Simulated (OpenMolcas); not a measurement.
# Ni⁴⁺ among point charges: CASSCF and CASPT2 levels and susceptibility, part 2 of 2

How does a field of 6 point charges split the states of Ni⁴⁺, and what χT follows?

OpenMolcas 26.06; ANO-RCC-VDZP, DKH2, active space 6 electrons in 5 orbitals (3d), orbitals: per spin and parity. Surroundings: 6 point charges of -1 e arranged as an octahedron (Oh), 1.85 Å from the ion. The steps go on from the part before.

### Step 7. CASPT2: IPEA 0.25, imaginary shift 0.1 (closed shells correlated: 3s 3p)

a.inp

```
>>> COPY JOB001 $Project.JobIph
&CASPT2
Multistate=5 1 2 3 4 5
NoMult
Frozen=2 3
IPEA=0.25
Imaginary=0.1
MaxIter=60
WThr=0.0 0.3 0.05
PrWF=0.5
NoMix
>>> COPY JOB002 $Project.JobIph
&CASPT2
Multistate=45 1 2 3 4 5 6 7 8 9 10 11 12 13 14 15 16 17 18 19 20 21 22
23 24 25 26 27 28 29 30 31 32 33 34 35 36 37 38 39 40 41 42 43 44 45
NoMult
Frozen=2 3
IPEA=0.25
Imaginary=0.1
MaxIter=60
WThr=0.0 0.3 0.05
PrWF=0.5
NoMix
>>> COPY JOB003 $Project.JobIph
&CASPT2
Multistate=50 1 2 3 4 5 6 7 8 9 10 11 12 13 14 15 16 17 18 19 20 21 22
23 24 25 26 27 28 29 30 31 32 33 34 35 36 37 38 39 40 41 42 43 44 45 46
47 48 49 50
NoMult
Frozen=2 3
IPEA=0.25
Imaginary=0.1
MaxIter=60
WThr=0.0 0.3 0.05
PrWF=0.5
NoMix
```

What it wrote:

```text
Orbital specifications:
      -----------------------

      Symmetry species                           1   2
                                                ag  au
      Frozen orbitals                            2   3
      Inactive orbitals                          1   3
      Active orbitals                            5   0
      Secondary orbitals                         7  13
      Deleted orbitals                           0   0
      Number of basis functions                 15  19
Type of calculation                        SS-CASPT2
      Fock operator                              state-specific
      IPEA shift                                 0.25
      Real shift                                 0.00
      Imaginary shift                            0.10
      The input orbitals will be transformed to quasi-canonical
Reference energy:       -1521.8704051659
      E2 (Non-variational):      -0.2948025285
      Shift correction:          -0.0000516209
      E2 (Variational):          -0.2948541494
      Total energy:           -1522.1652593154
      Residual norm:              0.0000004382
      Reference weight:           0.96507
      Contributions to the CASPT2 correlation energy
      Active & Virtual Only:         -0.0845645497
      One Inactive Excited:          -0.1469194195
      Two Inactive Excited:          -0.0633185593
Reference energy:       -1521.8704051659
      E2 (Non-variational):      -0.2948039625
      Shift correction:          -0.0000516374
      E2 (Variational):          -0.2948555999
      Total energy:           -1522.1652607658
      Residual norm:              0.0000004395
      Reference weight:           0.96507
      Contributions to the CASPT2 correlation energy
      Active & Virtual Only:         -0.0845658782
      One Inactive Excited:          -0.1469195596
      Two Inactive Excited:          -0.0633185247
::    CASPT2 Root  1     Total energy:  -1522.16525932
::    CASPT2 Root  2     Total energy:  -1522.16526077
::    CASPT2 Root  3     Total energy:  -1522.16525930
::    CASPT2 Root  4     Total energy:  -1522.15656978
::    CASPT2 Root  5     Total energy:  -1522.15656730
Orbital specifications:
      -----------------------

      Symmetry species                           1   2
                                                ag  au
      Frozen orbitals                            2   3
      Inactive orbitals                          1   3
      Active orbitals                            5   0
      Secondary orbitals                         7  13
      Deleted orbitals                           0   0
      Number of basis functions                 15  19
Type of calculation                        SS-CASPT2
      Fock operator                              state-specific
      IPEA shift                                 0.25
      Real shift                                 0.00
      Imaginary shift                            0.10
      The input orbitals will be transformed to quasi-canonical
Reference energy:       -1521.7396469210
      E2 (Non-variational):      -0.2983072437
      Shift correction:          -0.0000510576
      E2 (Variational):          -0.2983583013
      Total energy:           -1522.0380052223
      Residual norm:              0.0000001347
      Reference weight:           0.96481
      Contributions to the CASPT2 correlation energy
      Active & Virtual Only:         -0.0836369326
      One Inactive Excited:          -0.1568616579
      Two Inactive Excited:          -0.0578086531
Reference energy:       -1521.7396469210
      E2 (Non-variational):      -0.2984063237
      Shift correction:          -0.0000510656
      E2 (Variational):          -0.2984573893
      Total energy:           -1522.0381043103
      Residual norm:              0.0000001244
      Reference weight:           0.96479
      Contributions to the CASPT2 correlation energy
      Active & Virtual Only:         -0.0836485330
      One Inactive Excited:          -0.1569778664
      Two Inactive Excited:          -0.0577799243
::    CASPT2 Root  1     Total energy:  -1522.03800522
::    CASPT2 Root  2     Total energy:  -1522.03810431
::    CASPT2 Root  3     Total energy:  -1522.03806155
::    CASPT2 Root  4     Total energy:  -1522.03573501
::    CASPT2 Root  5     Total energy:  -1522.03567299
::    CASPT2 Root  6     Total energy:  -1522.03566260
::    CASPT2 Root  7     Total energy:  -1522.03301282
::    CASPT2 Root  8     Total energy:  -1522.03310702
::    CASPT2 Root  9     Total energy:  -1522.03315134
::    CASPT2 Root 10     Total energy:  -1522.03069650
::    CASPT2 Root 11     Total energy:  -1522.03069429
::    CASPT2 Root 12     Total energy:  -1522.03783037
::    CASPT2 Root 13     Total energy:  -1522.03782948
::    CASPT2 Root 14     Total energy:  -1522.03789792
::    CASPT2 Root 15     Total energy:  -1522.02488201
::    CASPT2 Root 16     Total energy:  -1522.02491882
::    CASPT2 Root 17     Total energy:  -1522.02489415
::    CASPT2 Root 18     Total energy:  -1522.02287296
::    CASPT2 Root 19     Total energy:  -1522.02259645
::    CASPT2 Root 20     Total energy:  -1522.02293675
::    CASPT2 Root 21     Total energy:  -1522.02307184
::    CASPT2 Root 22     Total energy:  -1522.00858886
::    CASPT2 Root 23     Total energy:  -1522.00859579
::    CASPT2 Root 24     Total energy:  -1522.00859123
::    CASPT2 Root 25     Total energy:  -1522.00335033
::    CASPT2 Root 26     Total energy:  -1522.00336992
::    CASPT2 Root 27     Total energy:  -1522.00059141
::    CASPT2 Root 28     Total energy:  -1522.00025153
::    CASPT2 Root 29     Total energy:  -1522.00032599
::    CASPT2 Root 30     Total energy:  -1521.99968412
Orbital specifications:
      -----------------------

      Symmetry species                           1   2
                                                ag  au
      Frozen orbitals                            2   3
      Inactive orbitals                          1   3
      Active orbitals                            5   0
      Secondary orbitals                         7  13
      Deleted orbitals                           0   0
      Number of basis functions                 15  19
Type of calculation                        SS-CASPT2
      Fock operator                              state-specific
      IPEA shift                                 0.25
      Real shift                                 0.00
      Imaginary shift                            0.10
      The input orbitals will be transformed to quasi-canonical
Reference energy:       -1521.6779955996
      E2 (Non-variational):      -0.2944486344
      Shift correction:          -0.0000472701
      E2 (Variational):          -0.2944959045
      Total energy:           -1521.9724915040
      Residual norm:              0.0000000735
      Reference weight:           0.96619
      Contributions to the CASPT2 correlation energy
      Active & Virtual Only:         -0.0819604227
      One Inactive Excited:          -0.1552875243
      Two Inactive Excited:          -0.0572006874
Reference energy:       -1521.6749693890
      E2 (Non-variational):      -0.2972552953
      Shift correction:          -0.0000496798
      E2 (Variational):          -0.2973049751
      Total energy:           -1521.9722743641
      Residual norm:              0.0000001129
      Reference weight:           0.96530
      Contributions to the CASPT2 correlation energy
      Active & Virtual Only:         -0.0824830836
      One Inactive Excited:          -0.1590750232
      Two Inactive Excited:          -0.0556971885
::    CASPT2 Root  1     Total energy:  -1521.97249150
::    CASPT2 Root  2     Total energy:  -1521.97227436
::    CASPT2 Root  3     Total energy:  -1521.97287673
::    CASPT2 Root  4     Total energy:  -1521.97316658
::    CASPT2 Root  5     Total energy:  -1521.97051309
::    CASPT2 Root  6     Total energy:  -1521.97044093
::    CASPT2 Root  7     Total energy:  -1521.97051587
::    CASPT2 Root  8     Total energy:  -1521.96575782
::    CASPT2 Root  9     Total energy:  -1521.96558834
::    CASPT2 Root 10     Total energy:  -1521.96573758
::    CASPT2 Root 11     Total energy:  -1521.96366596
::    CASPT2 Root 12     Total energy:  -1521.96362763
::    CASPT2 Root 13     Total energy:  -1521.96365011
::    CASPT2 Root 14     Total energy:  -1521.96848525
::    CASPT2 Root 15     Total energy:  -1521.96594033
::    CASPT2 Root 16     Total energy:  -1521.96590182
::    CASPT2 Root 17     Total energy:  -1521.96632152
::    CASPT2 Root 18     Total energy:  -1521.96385304
::    CASPT2 Root 19     Total energy:  -1521.96418152
::    CASPT2 Root 20     Total energy:  -1521.95687265
::    CASPT2 Root 21     Total energy:  -1521.95675202
::    CASPT2 Root 22     Total energy:  -1521.95686549
::    CASPT2 Root 23     Total energy:  -1521.93971259
::    CASPT2 Root 24     Total energy:  -1521.93780042
::    CASPT2 Root 25     Total energy:  -1521.93783155
::    CASPT2 Root 26     Total energy:  -1521.93780214
::    CASPT2 Root 27     Total energy:  -1521.92922132
::    CASPT2 Root 28     Total energy:  -1521.92921999
::    CASPT2 Root 29     Total energy:  -1521.88957458
::    CASPT2 Root 30     Total energy:  -1521.88727129
```

Time for this run: 5 s (1 thread of Arm Neoverse V2, shared host).

SS-CASPT2: lowest energy less the reference's lowest, -0.2949 hartree; reference weights 0.956 to 0.966.

States without spin-orbit coupling:

| state | degeneracy | E (cm-1) | free-ion L (%) |
| --- | --- | --- | --- |
| 5T2 | 3 | 0 | D (100) |
| 5E | 2 | 1908 | D (100) |
| 3T1 | 3 | 27918 | H (95) |
| 3T1 | 3 | 27963 | P (76) |
| 3T2 | 3 | 28437 | H (98) |
| 3T1 | 3 | 29008 | H (91) |
| 3E | 2 | 29533 | H (99) |
| 3T2 | 3 | 30806 | F (94) |
| 3A2 | 1 | 31207 | F (100) |
| 3T1 | 3 | 31266 | F (73) |
| 3T2 | 3 | 34385 | G (96) |
| 3E | 2 | 35533 | G (99) |
| 3T1 | 3 | 36185 | G (94) |
| 3A1 | 1 | 36340 | G (100) |
| 1T1 | 3 | 42246 | I (88) |
| 1A1 | 1 | 42308 | I (78) |
| 1T2 | 3 | 42747 | I (99) |
| 1A1 | 1 | 43187 | G (76) |
| 3T2 | 3 | 43648 | D (100) |
| 1T1 | 3 | 43720 | G (88) |
| 1A2 | 1 | 43786 | I (100) |
| 1E | 2 | 43806 | I (83) |
| 1E | 2 | 44168 | G (83) |
| 1T2 | 3 | 44249 | I (97) |

With spin-orbit coupling:

```csv
E (cm-1),Degeneracy,Label,2S+1
0,3,T2,5
260,2,E,5
320,3,T1,5
570,1,A1,5
940,3,T1,5
1110,3,T2,5
2660,1,A2,5
2780,3,T2,5
2870,2,E,5
3020,3,T1,5
3140,1,A1,5
27610,3,T2,3
27610,2,E,3
28320,2,E,3
28370,3,T2,3
28690,3,T1,3
28710,1,A1,3
28750,1,A2,3
28970,3,T2,3
29140,3,T1,3
29380,2,E,3
29400,1,A1,3
29460,3,T1,3
29600,3,T2,3
```

Powder χT (cm³ K/mol): 3.52 at 2 K, 3.55 at 5 K, 3.59 at 10 K, 3.69 at 20 K, 3.96 at 50 K, 4.36 at 100 K, 4.63 at 150 K, 4.78 at 200 K, 4.87 at 250 K, 4.91 at 300 K.

### Step 8. The methods side by side

A. CASSCF
B. SS-CASPT2, IPEA 0.25, imaginary shift 0.1 (closed shells correlated: 3s 3p)

| method | ground state | first state of that spin (cm-1) | first gap with spin-orbit (cm-1) | χT at 300 K |
| --- | --- | --- | --- | --- |
| A | 5T2 | 5E 1688 | 241.2 | 4.99 |
| B | 5T2 | 5E 1908 | 255.8 | 4.91 |

### Step 9. What came out

This closing draws on all 2 parts.

| quantity | value |
| --- | --- |
| method | SS-CASPT2, IPEA 0.25, imaginary shift 0.1 (closed shells correlated: 3s 3p) |
| spin-free ground state | 5T2, 3-fold in its orbital part |
| first state of the same spin within the active space | 5E at 1910 cm⁻¹ |
| lowest level | 3-fold T2 |
| next level | 255.8 cm⁻¹ |
| χT at 300 K | 4.91 cm³ K/mol |
| effective moment at 300 K | 6.27 μB |

Cost by method:

| method | time of its own steps | time with the reference |
| --- | --- | --- |
| A. CASSCF | 20 s | 20 s |
| B. SS-CASPT2, IPEA 0.25, imaginary shift 0.1, +3s 3p | 5 s | 25 s |

Times are of one thread on a shared host.

What this shows: The spin-free ground state (5T2) comes to 100 % from free-ion D terms and keeps the highest spin of the shell. χT at 300 K is 4.91, against 3.01 cm³ K/mol for the spin alone, so orbital moment adds to it. An active space of the d shell alone favours high spin; real ions in strong fields can be low spin. CASPT2 does not keep the components of a term degenerate, and the means are used. The field of point charges can differ much from that of real complexes. With metal d orbitals alone active, the gaps between spin states are rough; where two lie within a few thousand cm-1, their order is open. This is an electrostatic model: the charges have no orbitals.
